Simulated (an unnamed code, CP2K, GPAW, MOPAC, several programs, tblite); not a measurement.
# InGaP2 from cheap methods to r2SCAN, part 2 of 3

InGaP2 is computed with 10 methods, from the cheapest up to r2SCAN.

Several programs; a static lattice, no spin polarisation.

## Step 4: GFN2-xTB (tight binding, tblite 0.8.0)

The input, run.py:

```python
import json
from ase import Atoms
from ase.build import make_supercell
from ase.units import Bohr, GPa, Hartree
from tblite.interface import Calculator

atoms = Atoms(['In', 'Ga', 'P', 'P'],
              cell=[[2.007425, 1.158987, 6.584858], [-2.007425, 1.158987, 6.584858], [-0.0, -2.317974, 6.584858]],
              scaled_positions=[[0.500581, 0.500581, 0.500581], [0.00022, 0.00022, 0.00022], [0.119322, 0.119322, 0.119322], [0.629876, 0.629876, 0.629876]],
              pbc=True)
cluster = make_supercell(atoms, [[0, 3, -3], [3, -3, 0], [-1, -1, -1]])
calc = Calculator('GFN2-xTB', cluster.numbers, cluster.positions / Bohr, lattice=cluster.cell[:] / Bohr, periodic=cluster.pbc)
calc.set('temperature', 0.02 / Hartree)
calc.set('max-iter', 150)
res = calc.singlepoint()
levels = res.get('orbital-energies') * Hartree
nv = round(res.get('orbital-occupations').sum() / 2)
cells = len(cluster) // len(atoms)
out = {'energy_per_cell': res.get('energy') * Hartree / cells, 'homo': levels[nv - 1], 'lumo': levels[nv],
       'stress': (-res.get('virial') * Hartree / cluster.get_volume() / GPa).tolist(), 'charges': res.get('charges')[:len(atoms)].tolist(), 'electrons': 2 * nv / cells}
json.dump(out, open('results.json', 'w'))
for key, value in out.items():
    print(key, value)
```

Started as:

```
> python run.py
```

The program printed:

```text
------------------------------------------------------------
  cycle        total energy    energy error   density error
------------------------------------------------------------
      1     -200.3657197091  -2.0125045E+02   2.5627498E-01
      2     -204.1371761274  -3.7714564E+00   1.2917802E-01
      3     -204.3886464981  -2.5147037E-01   7.1345358E-02
      4     -204.4600844818  -7.1437984E-02   4.7326870E-02
      5     -204.4777679158  -1.7683434E-02   2.6611510E-02
      6     -204.4857026562  -7.9347404E-03   1.8924097E-02
      7     -204.4837198208   1.9828354E-03   1.2305627E-02
      8     -204.4850066897  -1.2868689E-03   1.1509105E-02
      9     -204.4861100347  -1.1033449E-03   7.3102979E-03
     10     -204.4868107126  -7.0067792E-04   5.2775593E-03
     11     -204.4872846021  -4.7388956E-04   7.5903884E-03
     12     -204.4873013877  -1.6785513E-05   6.5747451E-03
     13     -204.4873099928  -8.6051154E-06   5.5468487E-03
     14     -204.4874473723  -1.3737950E-04   3.0533546E-03
     15     -204.4874533436  -5.9713066E-06   9.0176571E-04
     16     -204.4874835097  -3.0166143E-05   5.7405632E-04
     17     -204.4875020581  -1.8548374E-05   2.5740053E-04
     18     -204.4875025002  -4.4208261E-07   1.0702087E-04
     19     -204.4875025459  -4.5759606E-08   8.8721429E-05
     20     -204.4875025315   1.4443913E-08   9.8987676E-05
     21     -204.4875025365  -5.0043809E-09   9.9105424E-05
     22     -204.4875025363   2.2049562E-10   9.5251000E-05
     23     -204.4875025943  -5.8033123E-08   5.2818271E-05
     24     -204.4875026162  -2.1866128E-08   1.8540503E-05
------------------------------------------------------------

energy_per_cell -206.08845817953556
homo -9.368762056210267
lumo -8.10671631683742
stress [[5.774633623346579, -2.45410348852347e-05, 8.178891383198374e-07], [-2.4541034885258122e-05, 5.774626849465929, 6.586757157629185e-06], [8.178891383724325e-07, 6.586757157631841e-06, 4.565332648141567]]
charges [0.2484490864516622, 0.14303461411201457, -0.2143382569128564, -0.1771425829088038]
electrons 16.0
```

Gap 1.26 eV; pressure 5.4 GPa. The 108 atoms of the cluster fold only a few k-points onto the zone centre, so gap and energy may not be converged in the cluster's size.

Further single points at scaled volumes (the reference cell, shape and fractional coordinates held; logs not shown):

```csv
volume (Å³/atom),"energy (meV/atom, from the lowest)"
20.22,231.9
21.60,110.4
22.98,35.8
24.36,6.0
25.74,0.0
```

The lowest point lies at the end of the range, so no fit is made.

## Step 5: PBE/DZVP (small basis, CP2K 2026.2)

A small atomic basis brings errors of its own in gap and pressure, and the grid adds noise to the pressure.

The input, run.inp:

```
&GLOBAL
 PROJECT run
 RUN_TYPE ENERGY_FORCE
 PRINT_LEVEL LOW
&END GLOBAL
&FORCE_EVAL
 METHOD QS
 STRESS_TENSOR ANALYTICAL
 &DFT
  BASIS_SET_FILE_NAME BASIS_MOLOPT
  POTENTIAL_FILE_NAME GTH_POTENTIALS
  &QS
   EXTRAPOLATION USE_GUESS
  &END QS
  &MGRID
   CUTOFF 500
   REL_CUTOFF 50
  &END MGRID
  &XC
   &XC_FUNCTIONAL PBE
   &END XC_FUNCTIONAL
  &END XC
  &KPOINTS
   SCHEME MONKHORST-PACK 5 5 5
   SYMMETRY F
   FULL_GRID F
  &END KPOINTS
  &SCF
   ADDED_MOS 10
   EPS_SCF 1e-6
   MAX_SCF 80
   &DIAGONALIZATION
   &END DIAGONALIZATION
   &MIXING
    METHOD BROYDEN_MIXING
    ALPHA 0.3
   &END MIXING
   &SMEAR
    METHOD FERMI_DIRAC
    ELECTRONIC_TEMPERATURE [K] 232
   &END SMEAR
   &PRINT
    &ITERATION_INFO
    &END ITERATION_INFO
   &END PRINT
  &END SCF
  &PRINT
   &BAND_STRUCTURE
    FILE_NAME bands.bs
    ADDED_MOS 6
    &KPOINT_SET
     UNITS B_VECTOR
     SPECIAL_POINT 0.00000000 0.00000000 0.00000000
     NPOINTS 0
    &END KPOINT_SET
    &KPOINT_SET
     UNITS B_VECTOR
     SPECIAL_POINT -0.50000000 -0.50000000 -0.50000000
     NPOINTS 0
    &END KPOINT_SET
    &KPOINT_SET
     UNITS B_VECTOR
     SPECIAL_POINT -0.50000000 -0.18731920 -0.81268080
     NPOINTS 0
    &END KPOINT_SET
    &KPOINT_SET
     UNITS B_VECTOR
     SPECIAL_POINT -0.18731920 0.18731920 -0.50000000
     NPOINTS 0
    &END KPOINT_SET
    &KPOINT_SET
     UNITS B_VECTOR
     SPECIAL_POINT 0.00000000 0.00000000 -0.50000000
     NPOINTS 0
    &END KPOINT_SET
    &KPOINT_SET
     UNITS B_VECTOR
     SPECIAL_POINT 0.00000000 0.34365960 -0.34365960
     NPOINTS 0
    &END KPOINT_SET
    &KPOINT_SET
     UNITS B_VECTOR
     SPECIAL_POINT -0.34365960 0.00000000 -0.65634040
     NPOINTS 0
    &END KPOINT_SET
    &KPOINT_SET
     UNITS B_VECTOR
     SPECIAL_POINT -0.50000000 0.00000000 -0.50000000
     NPOINTS 0
    &END KPOINT_SET
    &KPOINT_SET
     UNITS B_VECTOR
     SPECIAL_POINT 0.25000000 0.00000000 0.00000000
     NPOINTS 0
    &END KPOINT_SET
    &KPOINT_SET
     UNITS B_VECTOR
     SPECIAL_POINT 0.00000000 0.25000000 0.00000000
     NPOINTS 0
    &END KPOINT_SET
    &KPOINT_SET
     UNITS B_VECTOR
     SPECIAL_POINT 0.00000000 0.00000000 0.25000000
     NPOINTS 0
    &END KPOINT_SET
    &KPOINT_SET
     UNITS B_VECTOR
     SPECIAL_POINT 0.25000000 0.25000000 0.00000000
     NPOINTS 0
    &END KPOINT_SET
    &KPOINT_SET
     UNITS B_VECTOR
     SPECIAL_POINT 0.25000000 0.00000000 0.25000000
     NPOINTS 0
    &END KPOINT_SET
    &KPOINT_SET
     UNITS B_VECTOR
     SPECIAL_POINT 0.00000000 0.25000000 0.25000000
     NPOINTS 0
    &END KPOINT_SET
    &KPOINT_SET
     UNITS B_VECTOR
     SPECIAL_POINT 0.25000000 0.25000000 0.25000000
     NPOINTS 0
    &END KPOINT_SET
   &END BAND_STRUCTURE
  &END PRINT
 &END DFT
 &SUBSYS
  &CELL
   A 6.98092801 0.00000000 0.00000000
   B 5.82642416 3.84527468 0.00000000
   C 5.82642416 1.74932344 3.42432547
  &END CELL
  &COORD
   SCALED
   In 0.50058057 0.50058057 0.50058057
   Ga 0.00022043 0.00022043 0.00022043
   P 0.11932218 0.11932218 0.11932218
   P 0.62987582 0.62987582 0.62987582
  &END COORD
  &KIND In
   BASIS_SET DZVP-MOLOPT-SR-GTH
   POTENTIAL GTH-PBE
  &END KIND
  &KIND Ga
   BASIS_SET DZVP-MOLOPT-SR-GTH
   POTENTIAL GTH-PBE
  &END KIND
  &KIND P
   BASIS_SET DZVP-MOLOPT-SR-GTH
   POTENTIAL GTH-PBE
  &END KIND
 &END SUBSYS
 &PRINT
  &STRESS_TENSOR
  &END STRESS_TENSOR
  &FORCES
  &END FORCES
 &END PRINT
&END FORCE_EVAL
```

Started as:

```
> cp2k.psmp -i run.inp
```

The program printed (excerpt; [...] marks lines left out):

```text
[...]
 CP2K| version string:                                       CP2K version 2026.2
[...]
                             - Atoms:                                          4
[...]
                             - Spherical basis functions:                     76
[...]
 Number of electrons:                                                         36
[...]
  *** SCF run converged in    13 steps ***
[...]
  Overlap energy of the core charge distribution:               0.00000000040207
  Self energy of the core charge distribution:               -220.04661872604069
  Core Hamiltonian energy:                                     64.48378557938290
  Hartree energy:                                              32.47449943509261
  Exchange-correlation energy:                                -21.03696386845170
  Electronic entropic energy:                                  -0.00000000005703
  Fermi energy:                                                 0.18661608638487
  Total energy:                                              -144.12529757967187
  Total energy (extrapolated to T->0):                       -144.12529757964336
[...]
 ENERGY| Total FORCE_EVAL ( QS ) energy [hartree]           -144.125289398699380
[...]
```

Gap 0.64 eV; pressure 2.7 GPa.

Further single points at scaled volumes (the reference cell, shape and fractional coordinates held; logs not shown):

```csv
volume (Å³/atom),"energy (meV/atom, from the lowest)"
20.22,148.7
21.60,50.8
22.98,5.2
24.36,0.0
25.74,27.8
```

A third-order Birch-Murnaghan fit gives V₀ = 23.84 Å³ an atom and B₀ = 71 GPa, with shape and fractional coordinates held.

## Step 6: PBE/SZV (small basis, CP2K 2026.2)

The input, run.inp:

```
&GLOBAL
 PROJECT run
 RUN_TYPE ENERGY_FORCE
 PRINT_LEVEL LOW
&END GLOBAL
&FORCE_EVAL
 METHOD QS
 STRESS_TENSOR ANALYTICAL
 &DFT
  BASIS_SET_FILE_NAME BASIS_MOLOPT
  POTENTIAL_FILE_NAME GTH_POTENTIALS
  &QS
   EXTRAPOLATION USE_GUESS
  &END QS
  &MGRID
   CUTOFF 500
   REL_CUTOFF 50
  &END MGRID
  &XC
   &XC_FUNCTIONAL PBE
   &END XC_FUNCTIONAL
  &END XC
  &KPOINTS
   SCHEME MONKHORST-PACK 5 5 5
   SYMMETRY F
   FULL_GRID F
  &END KPOINTS
  &SCF
   ADDED_MOS 10
   EPS_SCF 1e-6
   MAX_SCF 80
   &DIAGONALIZATION
   &END DIAGONALIZATION
   &MIXING
    METHOD BROYDEN_MIXING
    ALPHA 0.3
   &END MIXING
   &SMEAR
    METHOD FERMI_DIRAC
    ELECTRONIC_TEMPERATURE [K] 232
   &END SMEAR
   &PRINT
    &ITERATION_INFO
    &END ITERATION_INFO
   &END PRINT
  &END SCF
  &PRINT
   &BAND_STRUCTURE
    FILE_NAME bands.bs
    ADDED_MOS 6
    &KPOINT_SET
     UNITS B_VECTOR
     SPECIAL_POINT 0.00000000 0.00000000 0.00000000
     NPOINTS 0
    &END KPOINT_SET
    &KPOINT_SET
     UNITS B_VECTOR
     SPECIAL_POINT -0.50000000 -0.50000000 -0.50000000
     NPOINTS 0
    &END KPOINT_SET
    &KPOINT_SET
     UNITS B_VECTOR
     SPECIAL_POINT -0.50000000 -0.18731920 -0.81268080
     NPOINTS 0
    &END KPOINT_SET
    &KPOINT_SET
     UNITS B_VECTOR
     SPECIAL_POINT -0.18731920 0.18731920 -0.50000000
     NPOINTS 0
    &END KPOINT_SET
    &KPOINT_SET
     UNITS B_VECTOR
     SPECIAL_POINT 0.00000000 0.00000000 -0.50000000
     NPOINTS 0
    &END KPOINT_SET
    &KPOINT_SET
     UNITS B_VECTOR
     SPECIAL_POINT 0.00000000 0.34365960 -0.34365960
     NPOINTS 0
    &END KPOINT_SET
    &KPOINT_SET
     UNITS B_VECTOR
     SPECIAL_POINT -0.34365960 0.00000000 -0.65634040
     NPOINTS 0
    &END KPOINT_SET
    &KPOINT_SET
     UNITS B_VECTOR
     SPECIAL_POINT -0.50000000 0.00000000 -0.50000000
     NPOINTS 0
    &END KPOINT_SET
    &KPOINT_SET
     UNITS B_VECTOR
     SPECIAL_POINT 0.25000000 0.00000000 0.00000000
     NPOINTS 0
    &END KPOINT_SET
    &KPOINT_SET
     UNITS B_VECTOR
     SPECIAL_POINT 0.00000000 0.25000000 0.00000000
     NPOINTS 0
    &END KPOINT_SET
    &KPOINT_SET
     UNITS B_VECTOR
     SPECIAL_POINT 0.00000000 0.00000000 0.25000000
     NPOINTS 0
    &END KPOINT_SET
    &KPOINT_SET
     UNITS B_VECTOR
     SPECIAL_POINT 0.25000000 0.25000000 0.00000000
     NPOINTS 0
    &END KPOINT_SET
    &KPOINT_SET
     UNITS B_VECTOR
     SPECIAL_POINT 0.25000000 0.00000000 0.25000000
     NPOINTS 0
    &END KPOINT_SET
    &KPOINT_SET
     UNITS B_VECTOR
     SPECIAL_POINT 0.00000000 0.25000000 0.25000000
     NPOINTS 0
    &END KPOINT_SET
    &KPOINT_SET
     UNITS B_VECTOR
     SPECIAL_POINT 0.25000000 0.25000000 0.25000000
     NPOINTS 0
    &END KPOINT_SET
   &END BAND_STRUCTURE
  &END PRINT
 &END DFT
 &SUBSYS
  &CELL
   A 6.98092801 0.00000000 0.00000000
   B 5.82642416 3.84527468 0.00000000
   C 5.82642416 1.74932344 3.42432547
  &END CELL
  &COORD
   SCALED
   In 0.50058057 0.50058057 0.50058057
   Ga 0.00022043 0.00022043 0.00022043
   P 0.11932218 0.11932218 0.11932218
   P 0.62987582 0.62987582 0.62987582
  &END COORD
  &KIND In
   BASIS_SET SZV-MOLOPT-SR-GTH
   POTENTIAL GTH-PBE
  &END KIND
  &KIND Ga
   BASIS_SET SZV-MOLOPT-SR-GTH
   POTENTIAL GTH-PBE
  &END KIND
  &KIND P
   BASIS_SET SZV-MOLOPT-SR-GTH
   POTENTIAL GTH-PBE
  &END KIND
 &END SUBSYS
 &PRINT
  &STRESS_TENSOR
  &END STRESS_TENSOR
  &FORCES
  &END FORCES
 &END PRINT
&END FORCE_EVAL
```

Started as:

```
> cp2k.psmp -i run.inp
```

The program printed (excerpt; [...] marks lines left out):

```text
[...]
 CP2K| version string:                                       CP2K version 2026.2
[...]
                             - Atoms:                                          4
[...]
                             - Spherical basis functions:                     26
[...]
 Number of electrons:                                                         36
[...]
  *** SCF run converged in    13 steps ***
[...]
  Overlap energy of the core charge distribution:               0.00000000040207
  Self energy of the core charge distribution:               -220.04661872604069
  Core Hamiltonian energy:                                     64.94870894972658
  Hartree energy:                                              32.13751065166723
  Exchange-correlation energy:                                -21.09794407099188
  Electronic entropic energy:                                  -0.00000000000025
  Fermi energy:                                                 0.20401603207274
  Total energy:                                              -144.05834319523697
  Total energy (extrapolated to T->0):                       -144.05834319523686
[...]
 ENERGY| Total FORCE_EVAL ( QS ) energy [hartree]           -144.058338768658274
[...]
```

Gap 1.09 eV; pressure 6.1 GPa.

Further single points at scaled volumes (the reference cell, shape and fractional coordinates held; logs not shown):

```csv
volume (Å³/atom),"energy (meV/atom, from the lowest)"
20.22,249.4
21.60,109.4
22.98,30.9
24.36,0.0
25.74,7.8
```

A third-order Birch-Murnaghan fit gives V₀ = 24.73 Å³ an atom and B₀ = 74 GPa, with shape and fractional coordinates held.

[end of part 2 of 3]
